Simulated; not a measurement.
# GeH₅ (doublet): correlated methods under varied settings at distance Ge1–H5 along a hydrogen transfer = 1.534 Å

Aim: run GeH₅ (doublet) at one geometry under a spread of methods and options, and see what each costs and gives.

Method: the settings change from run to run; program: unnamed code, Gaussian basis.

7 further runs of the same task are left out: 7 that didn't finish.

### 1 What is computed

The geometry derives from fragments relaxed apart (PBE0/def2-TZVP) and kept rigid, so it is no stationary point. A hydrogen atom is moved between rigid fragments. No spin-orbit coupling is included. The filled d shell of Ge may be among the frozen orbitals whatever the setting's name suggests; the logs give the count.

6 atoms, charge 0, spin multiplicity 2.

Atoms are counted from 1 here; the program's logs count them from 0.

Bond lengths: Ge1–H2 1.534 Å, Ge1–H3 1.534 Å, Ge1–H4 1.534 Å, Ge1–H5 1.534 Å. Angles: H2–Ge1–H3 109.5°, H2–Ge1–H4 109.5°, H2–Ge1–H5 109.5°, H3–Ge1–H4 109.5°, H3–Ge1–H5 109.5°, H4–Ge1–H5 109.5°.

### 2 CCSD(T) on UHF/STO-3G

in.yaml reads:

```yaml
crystal:
  periodic: [false, false, false]
  atoms:
    - {symbol: Ge, position_ang: [-0.033672, 0.000000, 0.000000]}
    - {symbol: H, position_ang: [-0.545122, 1.446599, 0.000000]}
    - {symbol: H, position_ang: [-0.545121, -0.723300, 1.252791]}
    - {symbol: H, position_ang: [-0.545122, -0.723299, -1.252792]}
    - {symbol: H, position_ang: [1.500678, 0.000000, 0.000000]}
    - {symbol: H, position_ang: [2.561328, 0.000000, 0.000000]}
basis:
  gaussian: {orbitals: STO-3G, fitting: {mean_field: def2-universal-jkfit}}
magnetization: {spin_polarized: true, initial_magnetization: 1}
correlation: {method: ccsd_t, electrons: outside_noble_gas, diis_vectors: 2}
accuracy: high
scf: {lower_state_search: light}
```

On the command line:

```console
$ dft run in.yaml --threads 1 --pin off --events-out ev --progress --plain --max-ram 2393MiB
```

The program printed:

```text
Functional definition: HF
  name "HF"
  cite "Fock, Z. Phys. 61, 126 (1930) doi:10.1007/BF01340294"
  parent pbe
  exchange = exact_x
  correlation = 0
356 factors; integrals over basis functions are off by at most 1.6e-2 eV
mean field evaluation 1: about -55905.4568 eV, gradient 6.6e0 eV
mean field evaluation 2: about -55906.0504 eV, gradient 3.1e0 eV
mean field evaluation 4: about -55906.2395 eV, gradient 2.3e-1 eV
mean field evaluation 8: about -55906.0510 eV, gradient 3.1e0 eV
mean field -55906.24078937 eV, -2054.5164543981 hartree, gradient 1.8e-8 eV, S^2 0.769465; 0 other end points of the search recorded, 0 dependent functions left out
14 core orbitals not correlated, not the lowest: weight in the atoms' cores, before any rotation towards them, 0.764 or more for the frozen orbitals, at most 0.171 for the correlated occupied ones
reference -55906.24078937 eV, -2054.5164543981 hartree; 5, 4 occupied and 4, 5 virtual orbitals, 356 factors
second order -1.14288449 eV of doubles, -0.00000000 eV of singles
cycle   1  -1.54073701 eV  change   -4.0e-1 eV  update   5.5e-2
cycle   2  -1.79105578 eV  change   -2.5e-1 eV  update   2.4e-2
cycle   3  -1.80538048 eV  change   -1.4e-2 eV  update   6.6e-3
cycle   4  -1.80960977 eV  change   -4.2e-3 eV  update   2.1e-3
cycle   5  -1.81071454 eV  change   -1.1e-3 eV  update   9.0e-4
cycle   6  -1.81060234 eV  change    1.1e-4 eV  update   1.8e-4
cycle   7  -1.81058971 eV  change    1.3e-5 eV  update   5.5e-5
cycle   8  -1.81062653 eV  change   -3.7e-5 eV  update   2.5e-5
cycle   9  -1.81065332 eV  change   -2.7e-5 eV  update   1.3e-5
cycle  10  -1.81066477 eV  change   -1.1e-5 eV  update   6.6e-6
cycle  11  -1.81066547 eV  change   -7.0e-7 eV  update   2.6e-6
cycle  12  -1.81066571 eV  change   -2.4e-7 eV  update   1.1e-6
cycle  13  -1.81066603 eV  change   -3.2e-7 eV  update   3.8e-7
cycle  14  -1.81066623 eV  change   -2.1e-7 eV  update   2.0e-7
cycle  15  -1.81066634 eV  change   -1.0e-7 eV  update   1.2e-7
cycle  16  -1.81066639 eV  change   -5.4e-8 eV  update   5.6e-8
cycle  17  -1.81066639 eV  change    5.3e-9 eV  update   2.8e-8
cycle  18  -1.81066638 eV  change    2.0e-9 eV  update   1.3e-8
cycle  19  -1.81066618 eV  change    2.0e-7 eV  update   5.5e-8
cycle  20  -1.81066608 eV  change    1.0e-7 eV  update   2.0e-8
cycle  21  -1.81066607 eV  change    1.4e-8 eV  update   4.1e-9
cycle  22  -1.81066607 eV  change    1.3e-9 eV  update   1.4e-9
cycle  23  -1.81066607 eV  change   9.7e-11 eV  update  6.4e-10
perturbative correction -0.01017721 eV, -0.0003740055 hartree
Total energy: -55908.06163264 eV, -2054.5833691543 hartree
```

Run time: 0.33 s. Hardware: 1 thread of Intel Xeon Platinum 8375C at 2.90GHz, shared host.

From the report: ⟨S²⟩ of the determinant 0.769 (pure doublet: 0.75); correlation -1.8208 eV; T1 0.008; largest double amplitude 0.09.

### 3 MP2 on ROHF/cc-pVDZ

Edit in.yaml of step 2 so:

```diff
@@ -10,6 +10,5 @@
 basis:
-  gaussian: {orbitals: STO-3G, fitting: {mean_field: def2-universal-jkfit}}
-magnetization: {spin_polarized: true, initial_magnetization: 1}
-correlation: {method: ccsd_t, electrons: outside_noble_gas, diis_vectors: 2}
-accuracy: high
-scf: {lower_state_search: light}
+  gaussian: {orbitals: cc-pVDZ}
+magnetization: {spin_polarized: false, initial_magnetization: 1}
+correlation: {method: mp2, electrons: outside_noble_gas}
+output: {forces: true}
```

The command is unchanged.

The program printed:

```text
Functional definition: HF
  name "HF"
  cite "Fock, Z. Phys. 61, 126 (1930) doi:10.1007/BF01340294"
  parent pbe
  exchange = exact_x
  correlation = 0
541 factors; integrals over basis functions are off by at most 1.1e-3 eV
mean field evaluation 1: about -56547.5044 eV, gradient 9.5e0 eV
mean field evaluation 2: about -56547.5144 eV, gradient 9.5e0 eV
mean field evaluation 4: about -56548.2889 eV, gradient 1.2e0 eV
mean field evaluation 8: about -56548.3230 eV, gradient 1.6e-1 eV
mean field -56548.32370816 eV, -2078.1125664445 hartree, gradient 3.3e-6 eV, S^2 0.750000; 0 other end points of the search recorded, 0 dependent functions left out
mean field evaluation 16: about -56548.2709 eV, gradient 3.0e0 eV
14 core orbitals not correlated: weight in the atoms' cores, before any rotation towards them, 0.999 or more for the frozen orbitals, at most 0.000 for the correlated occupied ones
reference -56548.32370816 eV, -2078.1125664445 hartree; 5, 4 occupied and 33, 34 virtual orbitals, 541 factors
second order -3.35805611 eV of doubles, -0.07350680 eV of singles
the calculation of the forces begins
Total energy: -56551.75527107 eV, -2078.2386740555 hartree
Atom 0 at    -0.033672     0.000000     0.000000 Å, force    -1.971373     0.000002    -0.000000 eV/Å
Atom 1 at    -0.545122     1.446599     0.000000 Å, force    -0.014125     0.095599    -0.000000 eV/Å
Atom 2 at    -0.545121    -0.723300     1.252791 Å, force    -0.014127    -0.047801     0.082793 eV/Å
Atom 3 at    -0.545122    -0.723299    -1.252792 Å, force    -0.014127    -0.047801    -0.082793 eV/Å
Atom 4 at     1.500678     0.000000     0.000000 Å, force     1.447457     0.000001     0.000000 eV/Å
Atom 5 at     2.561328     0.000000     0.000000 Å, force     0.566294    -0.000000    -0.000000 eV/Å
Dipole moment:    -0.084876    -0.000000     0.000000 e Å
```

Run time: 1.4 s. Hardware: 1 thread of Intel Xeon Platinum 8375C at 2.90GHz, shared host.

### 4 MP2 on ROHF/cc-pVDZ

Edit in.yaml of step 3 so:

```diff
@@ -12,3 +12,3 @@
 magnetization: {spin_polarized: false, initial_magnetization: 1}
-correlation: {method: mp2, electrons: outside_noble_gas}
-output: {forces: true}
+correlation: {method: mp2, electrons: all}
+accuracy: high
```

Launched as before.

The program printed:

```text
Functional definition: HF
  name "HF"
  cite "Fock, Z. Phys. 61, 126 (1930) doi:10.1007/BF01340294"
  parent pbe
  exchange = exact_x
  correlation = 0
1134 factors; integrals over basis functions are off by at most 4.7e-9 eV
mean field evaluation 1: about -56547.4975 eV, gradient 9.5e0 eV
mean field evaluation 2: about -56547.5145 eV, gradient 9.5e0 eV
mean field evaluation 4: about -56548.2890 eV, gradient 1.2e0 eV
mean field evaluation 8: about -56548.3231 eV, gradient 1.6e-1 eV
mean field -56548.32382992 eV, -2078.1125709189 hartree, gradient 2.9e-8 eV, S^2 0.750000; 0 other end points of the search recorded, 0 dependent functions left out
mean field evaluation 16: about -56547.5111 eV, gradient 7.9e0 eV
reference -56548.32382992 eV, -2078.1125709189 hartree; 19, 18 occupied and 33, 34 virtual orbitals, 1134 factors
second order -4.23361458 eV of doubles, -0.07397732 eV of singles
Total energy: -56552.63142182 eV, -2078.2708720014 hartree
```

It took 1.7 s on 1 thread of Intel Xeon Platinum 8375C at 2.90GHz, shared host.

### 5 BCCD on UHF/def2-mTZVP

Edit in.yaml of step 4 so:

```diff
@@ -10,5 +10,6 @@
 basis:
-  gaussian: {orbitals: cc-pVDZ}
-magnetization: {spin_polarized: false, initial_magnetization: 1}
-correlation: {method: mp2, electrons: all}
+  gaussian: {orbitals: def2-mTZVP}
+magnetization: {spin_polarized: true, initial_magnetization: 1}
+hamiltonian: {pseudopotentials: {relativity: scalar}}
+correlation: {method: bccd, electrons: valence}
 accuracy: high
```

The command is unchanged.

The program printed:

```text
Functional definition: HF
  name "HF"
  cite "Fock, Z. Phys. 61, 126 (1930) doi:10.1007/BF01340294"
  parent pbe
  exchange = exact_x
  correlation = 0
968 factors; integrals over basis functions are off by at most 4.7e-9 eV
mean field evaluation 1: about -57015.0292 eV, gradient 8.5e0 eV
mean field evaluation 2: about -57015.2348 eV, gradient 8.7e0 eV
mean field evaluation 4: about -57016.2157 eV, gradient 2.3e0 eV
mean field evaluation 8: about -57016.2853 eV, gradient 1.2e-1 eV
mean field evaluation 16: about -57016.2857 eV, gradient 1.0e-7 eV
mean field -57016.28573955 eV, -2095.3098539020 hartree, gradient 2.0e-8 eV, S^2 0.769131; 0 other end points of the search recorded, 0 dependent functions left out
9 core orbitals not correlated: weight in the atoms' cores, before any rotation towards them, 1.000 or more for the frozen orbitals, at most 0.000 for the correlated occupied ones
reference -57016.28573955 eV, -2095.3098539020 hartree; 10, 9 occupied and 32, 33 virtual orbitals, 968 factors
second order -5.98201400 eV of doubles, -0.00000000 eV of singles
cycle   1  -6.11095161 eV  change   -1.3e-1 eV  update   7.8e-2
cycle   2  -6.46222320 eV  change   -3.5e-1 eV  update   3.0e-2
cycle   3  -6.50474527 eV  change   -4.3e-2 eV  update   1.5e-2
cycle   4  -6.50516735 eV  change   -4.2e-4 eV  update   5.8e-3
cycle   5  -6.50631356 eV  change   -1.1e-3 eV  update   2.8e-3
cycle   6  -6.50732725 eV  change   -1.0e-3 eV  update   1.1e-3
cycle   7  -6.50732243 eV  change    4.8e-6 eV  update   2.9e-4
cycle   8  -6.50747150 eV  change   -1.5e-4 eV  update   8.3e-5
cycle   9  -6.50749323 eV  change   -2.2e-5 eV  update   3.2e-5
cycle  10  -6.50746476 eV  change    2.8e-5 eV  update   1.1e-5
cycle  11  -6.50746514 eV  change   -3.8e-7 eV  update   3.3e-6
cycle  12  -6.50746160 eV  change    3.5e-6 eV  update   1.1e-6
cycle  13  -6.50746291 eV  change   -1.3e-6 eV  update   3.8e-7
cycle  14  -6.50746286 eV  change    4.2e-8 eV  update   1.7e-7
cycle  15  -6.50746289 eV  change   -2.3e-8 eV  update   6.8e-8
cycle  16  -6.50746282 eV  change    6.5e-8 eV  update   3.0e-8
cycle  17  -6.50746259 eV  change    2.3e-7 eV  update   6.5e-8
cycle  18  -6.50746263 eV  change   -3.8e-8 eV  update   2.2e-8
cycle  19  -6.50746261 eV  change    2.3e-8 eV  update   7.6e-9
cycle  20  -6.50746261 eV  change   -4.4e-9 eV  update   3.1e-9
cycle  21  -6.50746261 eV  change  -3.1e-10 eV  update   1.2e-9
Total energy: -57022.79320216 eV, -2095.5489987421 hartree
Relativity: scalar
```

Run time: 4.2 s. Hardware: 1 thread of Intel Xeon Platinum 8375C at 2.90GHz, shared host.

From the report: ⟨S²⟩ of the determinant 0.769 (pure doublet: 0.75); correlation -6.5075 eV; largest double amplitude 0.04.

### 6 All runs side by side

Where basis and cores are those of an earlier UCCSDT(Q)/cc-pVDZ run (-56552.7570 eV), and the state is the same kind, the miss against it is given.

| level | correlated | functions | energy (eV) | from UCCSDT(Q) (meV) | time |
| --- | --- | --- | --- | --- | --- |
| CCSD(T) on UHF/STO-3G | outside noble gas | 23 | -55908.0616 |  | 0.33 s |
| MP2 on ROHF/cc-pVDZ | outside noble gas | 52 | -56551.7553 | 1001.7 | 1.4 s |
| MP2 on ROHF/cc-pVDZ | all | 52 | -56552.6314 |  | 1.7 s |
| BCCD on UHF/def2-mTZVP (relativity set) | valence | 51 | -57022.7932 |  | 4.2 s |

### 7 Outcome

| quantity | value |
| --- | --- |
| runs | 4 |
| quickest | CCSD(T) on UHF/STO-3G, 0.33 s |
| slowest | BCCD on UHF/def2-mTZVP (relativity set), 4.2 s |

Total energies in different bases, with other cores or another treatment of relativity can't be set against each other. BCCD on UHF/def2-mTZVP (relativity set) took 13 times as long as CCSD(T) on UHF/STO-3G; the jobs differ in more than the method.
